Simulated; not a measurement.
# CH₄BNO: trial inputs and their diagnosis

Aim: try 3 inputs for CH₄BNO as typed, read how each ends, and find what has to change.

The runs use an electronic-structure code, Gaussian basis; the settings change from run to run.

1 further run of the same task is left out (it didn't finish).

**1. The relaxed structure**

An earlier PBE0-D4 in a triple-zeta def2 set relaxation fixed the geometry.

SMILES `BN=CO`, 8 atoms, charge 0, spin multiplicity 1.

Atoms are counted from 1 here; the program's logs count them from 0.

Bond lengths: B1–N2 1.361 Å, B1–H5 1.199 Å, B1–H6 1.199 Å, N2–C3 1.238 Å, C3–O4 1.344 Å, C3–H7 1.090 Å, O4–H8 0.966 Å. Angles: N2–B1–H5 119.2°, N2–B1–H6 119.2°, H5–B1–H6 121.6°, B1–N2–C3 178.1°, N2–C3–O4 125.4°, N2–C3–H7 123.9°, O4–C3–H7 110.7°, C3–O4–H8 108.1°.

Coordinates:

```xyz
8
charge 0, multiplicity 1
B    -0.5822    1.2732   -0.6420
N     0.1124    0.2562   -0.0617
C     0.7759   -0.6442    0.4681
O     0.3312   -1.8837    0.7370
H    -0.5653    1.3873   -1.8352
H    -1.2053    2.0267    0.0516
H     1.8136   -0.5305    0.7814
H    -0.5881   -1.9423    0.4451
```

**2. Try 1**

in.yaml

```yaml
crystal:
  periodic: [false, false, false]
  atoms:
    - {symbol: B, position_ang: [-0.582237, 1.273247, -0.641977]}
    - {symbol: N, position_ang: [0.825945, -0.594229, 0.518087]}
    - {symbol: C, position_ang: [0.775945, -0.644229, 0.468087]}
    - {symbol: O, position_ang: [0.331219, -1.883697, 0.736975]}
    - {symbol: H, position_ang: [-0.565286, 1.387344, -1.835195]}
    - {symbol: H, position_ang: [-1.205321, 2.026739, 0.051633]}
    - {symbol: H, position_ang: [1.813556, -0.530503, 0.781371]}
    - {symbol: H, position_ang: [-0.588104, -1.942333, 0.445148]}
basis:
  gaussian: {orbitals: def2-mTZVPP, final_grid: {core_spheres: 5, valence_spheres: 4, degree: 11}}
hamiltonian: {xc: {name: B97}}
```

The run is started by

```
> dft run in.yaml --threads 2 --pin off --events-out ev --progress --plain --max-ram 4352MiB
```

The program printed:

```text
Functional definition: B97
  name "B97"
  cite "Becke, J. Chem. Phys. 107, 8554 (1997) doi:10.1063/1.475007"
  parameter cx = 0.1943
  parameter cx0 = 0.8094
  parameter cx1 = 0.5073
  parameter cx2 = 0.7481
  parameter css0 = 0.1737
  parameter css1 = 2.3487
  parameter css2 = -2.4868
  parameter cos0 = 0.9454
  parameter cos1 = 0.7471
  parameter cos2 = -4.5961
  exchange = spin_sum(e_x_unif_s*poly(b97_u_x, cx0, cx1, cx2)) + cx*exact_x
  correlation = spin_sum(e_c_pw_same_spin*poly(b97_u_same, css0, css1, css2))
      + integral(e_c_pw_opposite_spin*poly(b97_u_opposite, cos0, cos1, cos2))
895 factors; their error is unknown
mean field evaluation 1: about -983.8082 eV, gradient 1.5e2 eV
mean field evaluation 2: about -994.4895 eV, gradient 8.5e1 eV
mean field evaluation 4: about -1004.6804 eV, gradient 6.1e0 eV
mean field evaluation 8: about -1004.4579 eV, gradient 5.6e-1 eV
a density is far from that of the atoms, so the factors are made again for it
1022 factors; integrals over basis functions are off by at most 1.2e-3 eV
mean field evaluation 16: about -1004.4525 eV, gradient 3.7e0 eV
mean field -1004.45817822 eV, -36.9131572033 hartree, gradient 2.3e-5 eV, S^2 0.000000; 0 other end points of the search recorded, 0 dependent functions left out
reference -1004.45820141 eV, -36.9131580557 hartree; 15, 15 occupied and 91, 91 virtual orbitals, 1022 factors
Total energy: -1004.45820141 eV, -36.9131580557 hartree
```

Wall time 3.5 s (2 threads of Arm Neoverse N1, shared host).

**Diagnosis.** It ended without an error, which proves nothing about the input. One atom was put on top of another. The shortest distance is 0.09 Å (N2–C3), against 0.97 Å in the relaxed molecule. Its energy is no property of the relaxed molecule. Fix: restore the atom's position.

**3. Try 2**

in.yaml

```yaml
crystal:
  periodic: [false, false, false]
  atoms:
    - {symbol: B, position_ang: [-0.582237, 1.273247, -0.641977]}
    - {symbol: N, position_ang: [0.112429, 0.256233, -0.061743]}
    - {symbol: C, position_ang: [0.775945, -0.644229, 0.468087]}
    - {symbol: O, position_ang: [0.331219, -1.883697, 0.736975]}
    - {symbol: H, position_ang: [-0.565286, 1.387344, -1.835195]}
    - {symbol: H, position_ang: [-1.205321, 2.026739, 0.051633]}
    - {symbol: H, position_ang: [1.813556, -0.530503, 0.781371]}
    - {symbol: H, position_ang: [-0.588104, -1.942333, 0.445148]}
basis:
  gaussian: {orbitals: cc-pVTZ-PP}
magnetization: {spin_polarized: true, initial_magnetization: 2}
hamiltonian: {xc: {name: LC-wPBE}}
scf: {lower_state_search: off}
output: {forces: true}
```

Same command.

The program printed:

```text
Functional definition: LC-wPBE
  name "LC-wPBE"
  cite "Vydrov & Scuseria, J. Chem. Phys. 125, 234109 (2006) doi:10.1063/1.2409292"
  cite "Heyd & Scuseria, J. Chem. Phys. 120, 7274 (2004) doi:10.1063/1.1668634"
  cite "Ernzerhof & Perdew, J. Chem. Phys. 109, 3313 (1998) doi:10.1063/1.476928"
  cite "Perdew, Burke & Ernzerhof, Phys. Rev. Lett. 77, 3865 (1996) doi:10.1103/PhysRevLett.77.3865"
  parent pbe
  parameter omega = 0.4/bohr
  exchange = pbe_x_sr(omega) + exact_x_lr(omega)
  correlation = pbe_c
these checks for a lower state are left out or cut short: stability, starts, cluster_reference, orbital_swaps, neighbouring_geometries, increment
Error: <dir> the basis set cc-pVTZ-PP has no functions for B
```

It took 0.15 s on 2 threads of Arm Neoverse N1, shared host.

What is wrong: Refused before any calculation. The basis set is misnamed or doesn't suit the job. It also asks for charge 0 and multiplicity 3, another species or state than the molecule above. To mend it, name an orbital basis set that the library holds for every element here, and set charge and spin to those of the species named.

**4. Try 3**

in.yaml

```yaml
crystal:
  periodic: [false, false, false]
  atoms:
    - {symbol: B, position_ang: [-0.582237, 1.273247, -0.641977]}
    - {symbol: N, position_ang: [0.112429, 0.256233, -0.061743]}
    - {symbol: C, position_ang: [0.775945, -0.644229, 0.468087]}
    - {symbol: O, position_ang: [0.331219, -1.883697, 0.736975]}
    - {symbol: H, position_ang: [-0.565286, 1.387344, -1.835195]}
    - {symbol: H, position_ang: [-1.205321, 2.026739, 0.051633]}
    - {symbol: H, position_ang: [1.813556, -0.530503, 0.781371]}
    - {symbol: H, position_ang: [-0.588104, -1.942333, 0.445148]}
basis:
  gaussian: {orbitals: "6-31G*", final_grid: {core_spheres: 8, valence_spheres: 7, degree: 23}}
hamiltonian: {xc: {name: HF}, dispersion: rvv10}
```

The command is unchanged.

The program printed:

```text
Error: inconsistent input (hamiltonian.dispersion, hamiltonian.xc): `dispersion: rvv10` has no transferable b for PBE exchange — Sabatini et al. (2013) fitted b=6.3 to rPW86, and the PBE refits of Peng & Perdew (2017) are task-dependent (b=6.6 S22 / b=10.0 layered). Use `xc: {exchange: rpw86, correlation: pbe}` for the original rVV10 or `xc: r2scan` for the r²SCAN+rVV10 pairing
```

It took 0.05 s on 2 threads of Arm Neoverse N1, shared host.

**Diagnosis.** Refused before any calculation. The dispersion term doesn't go with the functional. Cure: leave the dispersion key out, or pick one that has parameters for this functional.

**5. How the tries ended**

```csv
try,level,ended,cause,time
1,B97/def2-mTZVPP,converged,one atom was put on top of another,3.5 s
2,LC-wPBE/cc-pVTZ-PP,refused,the basis set is misnamed or doesn't suit the job,0.15 s
3,HF/6-31G*,refused,the dispersion term doesn't go with the functional,0.05 s
```

1 converged, 2 refused. A refusal costs next to no computing time. The dangerous case is the input that converges on a wrong geometry, charge, spin, basis or grid: often only a look at the input shows it.
